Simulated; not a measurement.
# Rb2CoF6: one candidate structure, part 3 of 3

Where does Rb2CoF6 go from the start given, structure reported for this formula (Fm-3m, No. 225)?

DFT PBE, scalar-relativistic, plane waves, PAW. The steps go on from the part before.

## (6) A look at that input

This run ends as converged. That alone doesn't make the input a sound one.

In the input, total_charge is 1. The typed charge changes the electron count, so this is no longer the system that was meant.

To undo it: delete total_charge (the default then holds).

| run | ending | energy change | pressure (GPa) | gap (eV) | abs. moment (μB) | force (eV/Å) | cycles | time |
| --- | --- | --- | --- | --- | --- | --- | --- | --- |
| step 4 | converged | - | 0.0 | 0.00 | 1.09 | 0.00 | - | 3.5 min |
| altered | converged | not comparable | 1.1 | 0.00 | 2.15 | 0.74 | 14 | 35 s |

After a change of charge the difference of the totals has no physical meaning; the pressure goes from 0.0 to 1.1 GPa, the absolute moment goes from 1.09 to 2.15 μB and the largest force goes from 0.00 to 0.74 eV/Å. A charged periodic cell is neutralised by a uniform background, so its energy and pressure also depend on the cell's size.

## (7) Results

This closing draws on all 3 parts. Changes of volume or cell count from the first structure of part 1.

Formation energies count from the elements, computed with the same settings in runs not shown here.

| quantity | value |
| --- | --- |
| cell (conventional) | a = 8.653 Å, b = 8.653 Å, c = 8.653 Å, α = 90.00°, β = 90.00°, γ = 90.00° |
| space group | Fm-3m (No. 225) |
| volume | 18.00 Å³/atom |
| gap on the mesh | none (metal) |
| formation energy from the elements | -2.307 eV/atom |
| largest moment | 0.75 μB |

In words: The space group stayed Fm-3m, and from the first guess the volume went from 16.82 to 18.00 Å³/atom. With -2.31 eV/atom it lies under the elements, which doesn't yet make it stable against other compounds of them. With one magnetic atom in the cell only ferromagnetic order fits, and no U was applied, so an antiferromagnetic state was not tested. Without a U such compounds often come out metallic though many are antiferromagnetic insulators.

Run times: 4 timed runs behind this (inputs of 9 atoms) needed 12 s to 3.5 min of wall time each, on one thread of Arm Neoverse V2. Among them: PBE single point, 12 s; PBE cell relaxation (2 runs), 67 s to 3.5 min each. Launch command: `dft run input.yaml --threads 1 --pin off --max-ram 2560MiB --backend cpu --events-out ev --progress --plain --runs-dir out`. The times give a sense of scale, and aren't a controlled comparison. The hosts were shared, and the program was a development build.
